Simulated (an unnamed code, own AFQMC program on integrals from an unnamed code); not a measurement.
**The silicon atom (triplet): quantum Monte Carlo beside coupled cluster, 6-31G**

How near does AFQMC come to the top of the ladder for the silicon atom (triplet)?

The runs use the unnamed code, Gaussian basis, and an in-house AFQMC program on its integrals; all values are calculated; 6-31G, frozen cores.

To be run: Full CI; PBE (unrestricted); r2SCAN (unrestricted); PBE0 (unrestricted); B3LYP (unrestricted); wB97M-V (unrestricted); B2PLYP (unrestricted); CCSD(T) on UHF; Full CI; Full CI (quintet); CCSDT(Q) on UHF; Phaseless AFQMC, CISD trial on UHF; Phaseless AFQMC, single-determinant trial on UHF; Free-projection AFQMC, CISD trial on UHF.

## Step 1: The atom

A free atom, in its lowest state of this spin that the program finds.

1 atom, charge 0, spin multiplicity 3.

## Step 2: Full CI

Input file in.yaml:

```yaml
crystal:
  periodic: [false, false, false]
  atoms:
    - {symbol: Si, position_ang: [0.000000, 0.000000, 0.000000]}
basis:
  gaussian: {orbitals: 6-31G}
magnetization: {spin_polarized: false, initial_magnetization: 2}
correlation: {method: fci, electrons: outside_noble_gas}
```

On the command line:

```sh
$ dft run in.yaml --threads 1 --pin off --events-out ev --progress --plain --max-ram 16896MiB --backend cuda --devices 0, --max-vram 18GiB
```

The log of the run:

```text
Functional definition: HF
  name "HF"
  cite "Fock, Z. Phys. 61, 126 (1930) doi:10.1007/BF01340294"
  parent pbe
  exchange = exact_x
  correlation = 0
78 factors; integrals over basis functions are off by at most 1.9e-8 eV
mean field evaluation 1: about -7859.1857 eV, gradient 3.5e0 eV
mean field evaluation 2: about -7859.1857 eV, gradient 3.5e0 eV
mean field evaluation 4: about -7859.4199 eV, gradient 3.2e-1 eV
mean field evaluation 8: about -7859.4218 eV, gradient 6.0e-4 eV
mean field evaluation 16: about -7859.4218 eV, gradient 2.6e-7 eV
mean field evaluation 32: about -7859.4218 eV, gradient 2.6e-6 eV
mean field -7859.42184281 eV, -288.8284254157 hartree, gradient 7.7e-6 eV, S^2 2.000000; 3 other end points of the search recorded, 0 dependent functions left out
5 core orbitals not correlated: weight in the atoms' cores, before any rotation towards them, 1.000 or more for the frozen orbitals, at most 0.000 for the correlated occupied ones
reference -7859.42184281 eV, -288.8284254157 hartree; 3, 1 occupied and 5, 7 virtual orbitals, 78 factors
state -7860.06489784 eV, -288.8520572521 hartree
Total energy: -7860.06489784 eV, -288.8520572521 hartree
```

Wall time 2.3 s (1 × NVIDIA H100 80GB HBM3 with 1 thread of AMD EPYC 7R13 (Zen 3), shared host).

From the report: 96 determinants, symmetry B2g.

## Step 3: PBE (unrestricted)

Input file in.yaml:

```yaml
crystal:
  periodic: [false, false, false]
  atoms:
    - {symbol: Si, position_ang: [0.000000, 0.000000, 0.000000]}
basis:
  gaussian: {orbitals: 6-31G}
magnetization: {spin_polarized: true, initial_magnetization: 2}
hamiltonian: {xc: {name: PBE}}
output: {orbitals: {seedname: orbitals}}
```

On the command line:

```sh
$ dft run in.yaml --threads 1 --pin off --events-out ev --progress --plain --max-ram 5632MiB --backend cpu
```

The log of the run:

```text
Functional definition: PBE
  name "PBE"
  cite "Perdew, Burke & Ernzerhof, Phys. Rev. Lett. 77, 3865 (1996) doi:10.1103/PhysRevLett.77.3865"
  parent pbe
  parameter kappa = 0.804
  parameter beta = 0.06672455060314922
  exchange = pbe_x(kappa = kappa, mu = beta*pi^2/3)
  correlation = pbe_c(beta = beta)
59 factors; integrals over basis functions are off by at most 8.5e-5 eV
mean field evaluation 1: about -7869.4527 eV, gradient 2.0e0 eV
mean field evaluation 2: about -7869.4963 eV, gradient 1.0e0 eV
mean field evaluation 4: about -7869.5032 eV, gradient 5.4e-2 eV
mean field evaluation 8: about -7869.5032 eV, gradient 1.8e-5 eV
mean field evaluation 16: about -7869.5032 eV, gradient 2.6e-6 eV
mean field -7869.50323925 eV, -289.1989099016 hartree, gradient 2.5e-5 eV, S^2 2.000001; 1 other end points of the search recorded, 0 dependent functions left out
reference -7869.50326463 eV, -289.1989108344 hartree; 8, 6 occupied and 5, 7 virtual orbitals, 59 factors
Total energy: -7869.50326463 eV, -289.1989108344 hartree
```

Wall time 0.25 s (1 thread of AMD EPYC 7R13 (Zen 3), shared host).

From the report: ⟨S²⟩ of the determinant 2.000 (pure triplet: 2.00).

## Step 4: r2SCAN (unrestricted)

Changes to in.yaml since step 3:

```diff
@@ -7,3 +7,2 @@
 magnetization: {spin_polarized: true, initial_magnetization: 2}
-hamiltonian: {xc: {name: PBE}}
-output: {orbitals: {seedname: orbitals}}
+hamiltonian: {xc: {name: r2SCAN}}
```

The command is unchanged.

The log of the run:

```text
Functional definition: r2SCAN
  name "r2SCAN"
  cite "Furness, Kaplan, Ning, Perdew & Sun, J. Phys. Chem. Lett. 11, 8208 (2020) doi:10.1021/acs.jpclett.0c02405"
  cite "Furness, Kaplan, Ning, Perdew & Sun, J. Phys. Chem. Lett. 11, 9248 (2020) doi:10.1021/acs.jpclett.0c03077"
  parent r2scan
  parameter k0 = 0.174
  parameter k1 = 0.065
  parameter a1 = 4.9479
  exchange = r2scan_x(k0 = k0, k1 = k1, a1 = a1)
  correlation = r2scan_c
59 factors; integrals over basis functions are off by at most 8.5e-5 eV
mean field evaluation 1: about -7872.7243 eV, gradient 1.5e0 eV
mean field evaluation 2: about -7872.7532 eV, gradient 5.4e-1 eV
mean field evaluation 4: about -7872.7506 eV, gradient 1.2e-1 eV
mean field evaluation 8: about -7872.7509 eV, gradient 2.5e-4 eV
mean field evaluation 16: about -7872.7509 eV, gradient 3.9e-3 eV
mean field -7872.75091152 eV, -289.3182596560 hartree, gradient 6.3e-6 eV, S^2 2.000003; 1 other end points of the search recorded, 0 dependent functions left out
reference -7872.75092016 eV, -289.3182599737 hartree; 8, 6 occupied and 5, 7 virtual orbitals, 59 factors
Total energy: -7872.75092016 eV, -289.3182599737 hartree
```

It took 0.6 s on 1 thread of AMD EPYC 7R13 (Zen 3), shared host.

From the report: ⟨S²⟩ of the determinant 2.000 (pure triplet: 2.00).

## Step 5: PBE0 (unrestricted)

Changes to in.yaml since step 4:

```diff
@@ -7,2 +7,3 @@
 magnetization: {spin_polarized: true, initial_magnetization: 2}
-hamiltonian: {xc: {name: r2SCAN}}
+hamiltonian: {xc: {name: PBE0}}
+output: {orbitals: {seedname: orbitals}}
```

Launched as before.

The log of the run:

```text
Functional definition: PBE0
  name "PBE0"
  cite "Adamo & Barone, J. Chem. Phys. 110, 6158 (1999) doi:10.1063/1.478522"
  cite "Perdew, Burke & Ernzerhof, Phys. Rev. Lett. 77, 3865 (1996) doi:10.1103/PhysRevLett.77.3865"
  parent pbe
  parameter a = 0.25
  parameter kappa = 0.804
  parameter beta = 0.06672455060314922
  exchange = (1 - a)*pbe_x(kappa = kappa, mu = beta*pi^2/3) + a*exact_x
  correlation = pbe_c(beta = beta)
59 factors; integrals over basis functions are off by at most 8.5e-5 eV
mean field evaluation 1: about -7870.2543 eV, gradient 1.3e0 eV
mean field evaluation 2: about -7870.2739 eV, gradient 3.4e-1 eV
mean field evaluation 4: about -7870.2745 eV, gradient 4.5e-2 eV
mean field evaluation 8: about -7870.2745 eV, gradient 1.3e-5 eV
mean field -7870.27452823 eV, -289.2272542487 hartree, gradient 1.4e-5 eV, S^2 2.000001; 0 other end points of the search recorded, 0 dependent functions left out
reference -7870.27454723 eV, -289.2272549471 hartree; 8, 6 occupied and 5, 7 virtual orbitals, 59 factors
Total energy: -7870.27454723 eV, -289.2272549471 hartree
```

Wall time 0.18 s (1 thread of AMD EPYC 7R13 (Zen 3), shared host).

From the report: ⟨S²⟩ of the determinant 2.000 (pure triplet: 2.00).

## Step 6: B3LYP (unrestricted)

Changes to in.yaml since step 5:

```diff
@@ -7,3 +7,2 @@
 magnetization: {spin_polarized: true, initial_magnetization: 2}
-hamiltonian: {xc: {name: PBE0}}
-output: {orbitals: {seedname: orbitals}}
+hamiltonian: {xc: {name: B3LYP}}
```

Same command.

The log of the run, shortened:

```text
Functional definition: B3LYP
  name "B3LYP"
  cite "Stephens, Devlin, Chabalowski & Frisch, J. Phys. Chem. 98, 11623 (1994) doi:10.1021/j100096a001"
  cite "Becke, Phys. Rev. A 38, 3098 (1988) doi:10.1103/PhysRevA.38.3098"
  cite "Lee, Yang & Parr, Phys. Rev. B 37, 785 (1988) doi:10.1103/PhysRevB.37.785"
  cite "Vosko, Wilk & Nusair, Can. J. Phys. 58, 1200 (1980) doi:10.1139/p80-159"
[...]
59 factors; integrals over basis functions are off by at most 8.5e-5 eV
[...]
mean field -7874.12842687 eV, -289.3688824115 hartree, gradient 8.6e-6 eV, S^2 2.000075; 1 other end points of the search recorded, 0 dependent functions left out
reference -7874.12857839 eV, -289.3688879799 hartree; 8, 6 occupied and 5, 7 virtual orbitals, 59 factors
Total energy: -7874.12857839 eV, -289.3688879799 hartree
```

Run time: 0.24 s. Hardware: 1 thread of AMD EPYC 7R13 (Zen 3), shared host.

From the report: ⟨S²⟩ of the determinant 2.000 (pure triplet: 2.00).

## Step 7: wB97M-V (unrestricted)

Changes to in.yaml since step 6:

```diff
@@ -7,2 +7,3 @@
 magnetization: {spin_polarized: true, initial_magnetization: 2}
-hamiltonian: {xc: {name: B3LYP}}
+hamiltonian: {xc: {name: wB97M-V}}
+output: {orbitals: {seedname: orbitals}}
```

Launched as before.

The log of the run, shortened:

```text
Functional definition: wB97M-V
  name "wB97M-V"
  cite "Mardirossian & Head-Gordon, J. Chem. Phys. 144, 214110 (2016) doi:10.1063/1.4952647"
  cite "Becke, J. Chem. Phys. 107, 8554 (1997) doi:10.1063/1.475007"
  cite "Vydrov & Van Voorhis, J. Chem. Phys. 133, 244103 (2010) doi:10.1063/1.3521275"
  # Of w^i u^j: cxij and so on, Table III.
[...]
  gx(w, u) = 1 - cx + cx01*u + cx10*w
  gss(w, u) = css00 + css04*u^4 + css10*w + css20*w^2 + css43*w^4*u^3
  gos(w, u) = cos00 + cos10*w + (cos20 + cos21*u)*w^2 + (cos60 + cos61*u)*w^6
[...]
      + integral(e_c_pw_mod_opposite_spin*gos(b97_w_opposite, b97_u_opposite)) + vv10(b, c)
59 factors; integrals over basis functions are off by at most 8.5e-5 eV
29 factors; integrals over basis functions are off by at most 5.1e-5 eV
[...]
mean field -7873.11497292 eV, -289.3316386658 hartree, gradient 6.1e-5 eV, S^2 2.000009; 0 other end points of the search recorded, 0 dependent functions left out
reference -7873.11499579 eV, -289.3316395064 hartree; 8, 6 occupied and 5, 7 virtual orbitals, 59 factors
Total energy: -7873.11499579 eV, -289.3316395064 hartree
```

It took 0.55 s on 1 thread of AMD EPYC 7R13 (Zen 3), shared host.

From the report: ⟨S²⟩ of the determinant 2.000 (pure triplet: 2.00).

## Step 8: B2PLYP (unrestricted)

Input file in.yaml:

```yaml
crystal:
  periodic: [false, false, false]
  atoms:
    - {symbol: Si, position_ang: [0.000000, 0.000000, 0.000000]}
basis:
  gaussian: {orbitals: 6-31G}
magnetization: {spin_polarized: true, initial_magnetization: 2}
hamiltonian: {xc: {name: B2PLYP}}
correlation: {electrons: outside_noble_gas}
```

The command is unchanged.

The log of the run, shortened:

```text
Functional definition: B2PLYP
  name "B2PLYP"
  cite "Grimme, J. Chem. Phys. 124, 034108 (2006) doi:10.1063/1.2148954"
  cite "Becke, Phys. Rev. A 38, 3098 (1988) doi:10.1103/PhysRevA.38.3098"
  cite "Lee, Yang & Parr, Phys. Rev. B 37, 785 (1988) doi:10.1103/PhysRevB.37.785"
[...]
59 factors; integrals over basis functions are off by at most 8.5e-5 eV
[...]
mean field -7869.86382739 eV, -289.2121612713 hartree, gradient 2.6e-7 eV, S^2 2.000034; 0 other end points of the search recorded, 0 dependent functions left out
5 core orbitals not correlated: weight in the atoms' cores, before any rotation towards them, 1.000 or more for the frozen orbitals, at most 0.000 for the correlated occupied ones
reference -7869.86392328 eV, -289.2121647953 hartree; 3, 1 occupied and 5, 7 virtual orbitals, 59 factors
second order -0.51094301 eV of doubles, -0.00000000 eV of singles
Total energy: -7870.00187790 eV, -289.2172345338 hartree
```

It took 0.18 s on 1 thread of AMD EPYC 7R13 (Zen 3), shared host.

From the report: ⟨S²⟩ of the determinant 2.000 (pure triplet: 2.00).

## Step 9: CCSD(T) on UHF

Input file in.yaml:

```yaml
crystal:
  periodic: [false, false, false]
  atoms:
    - {symbol: Si, position_ang: [0.000000, 0.000000, 0.000000]}
basis:
  gaussian: {orbitals: 6-31G}
magnetization: {spin_polarized: true, initial_magnetization: 2}
correlation: {method: ccsd_t, electrons: outside_noble_gas, hamiltonian_folder: ham}
```

On the command line:

```sh
$ dft run in.yaml --threads 1 --pin off --events-out ev --progress --plain --max-ram 16896MiB --backend cuda --devices 0, --max-vram 18GiB
```

The log of the run, shortened:

```text
Functional definition: HF
  name "HF"
  cite "Fock, Z. Phys. 61, 126 (1930) doi:10.1007/BF01340294"
  parent pbe
[...]
59 factors; integrals over basis functions are off by at most 8.5e-5 eV
[...]
mean field -7859.42202233 eV, -288.8284320132 hartree, gradient 1.5e-6 eV, S^2 2.000003; 4 other end points of the search recorded, 0 dependent functions left out
5 core orbitals not correlated: weight in the atoms' cores, before any rotation towards them, 1.000 or more for the frozen orbitals, at most 0.000 for the correlated occupied ones
reference -7859.42202233 eV, -288.8284320132 hartree; 3, 1 occupied and 5, 7 virtual orbitals, 59 factors
second order -0.39622540 eV of doubles, -0.00000000 eV of singles
cycle   1  -0.54206043 eV  change   -1.5e-1 eV  update   4.1e-2
[...]
cycle   8  -0.63830645 eV  change   -1.4e-6 eV  update   3.4e-7
perturbative correction -0.00328619 eV, -0.0001207654 hartree
Total energy: -7860.06361497 eV, -288.8520101078 hartree
```

Run time: 2.9 s. Hardware: 1 × NVIDIA H100 80GB HBM3 with 1 thread of AMD EPYC 7R13 (Zen 3), shared host.

From the report: ⟨S²⟩ of the determinant 2.000 (pure triplet: 2.00); correlation -0.6416 eV; T1 0.005; largest double amplitude 0.11.

This run also writes the integrals to the folder ham.

## Step 10: Full CI

Input file in.yaml:

```yaml
hamiltonian:
  integrals:
    folder: ../ham
correlation: {method: fci}
```

The command is unchanged.

The log of the run:

```text
Functional definition: HF
  name "HF"
  cite "Fock, Z. Phys. 61, 126 (1930) doi:10.1007/BF01340294"
  parent pbe
  exchange = exact_x
  correlation = 0
reference -7859.42202233 eV, -288.8284320132 hartree; 3, 1 occupied and 5, 7 virtual orbitals, 59 factors
state -7860.06499452 eV, -288.8520608053 hartree
Total energy: -7860.06499452 eV, -288.8520608053 hartree
```

Wall time 1 s (1 × NVIDIA H100 80GB HBM3 with 1 thread of AMD EPYC 7R13 (Zen 3), shared host).

From the report: 56 determinants.

[end of part 1 of 2]
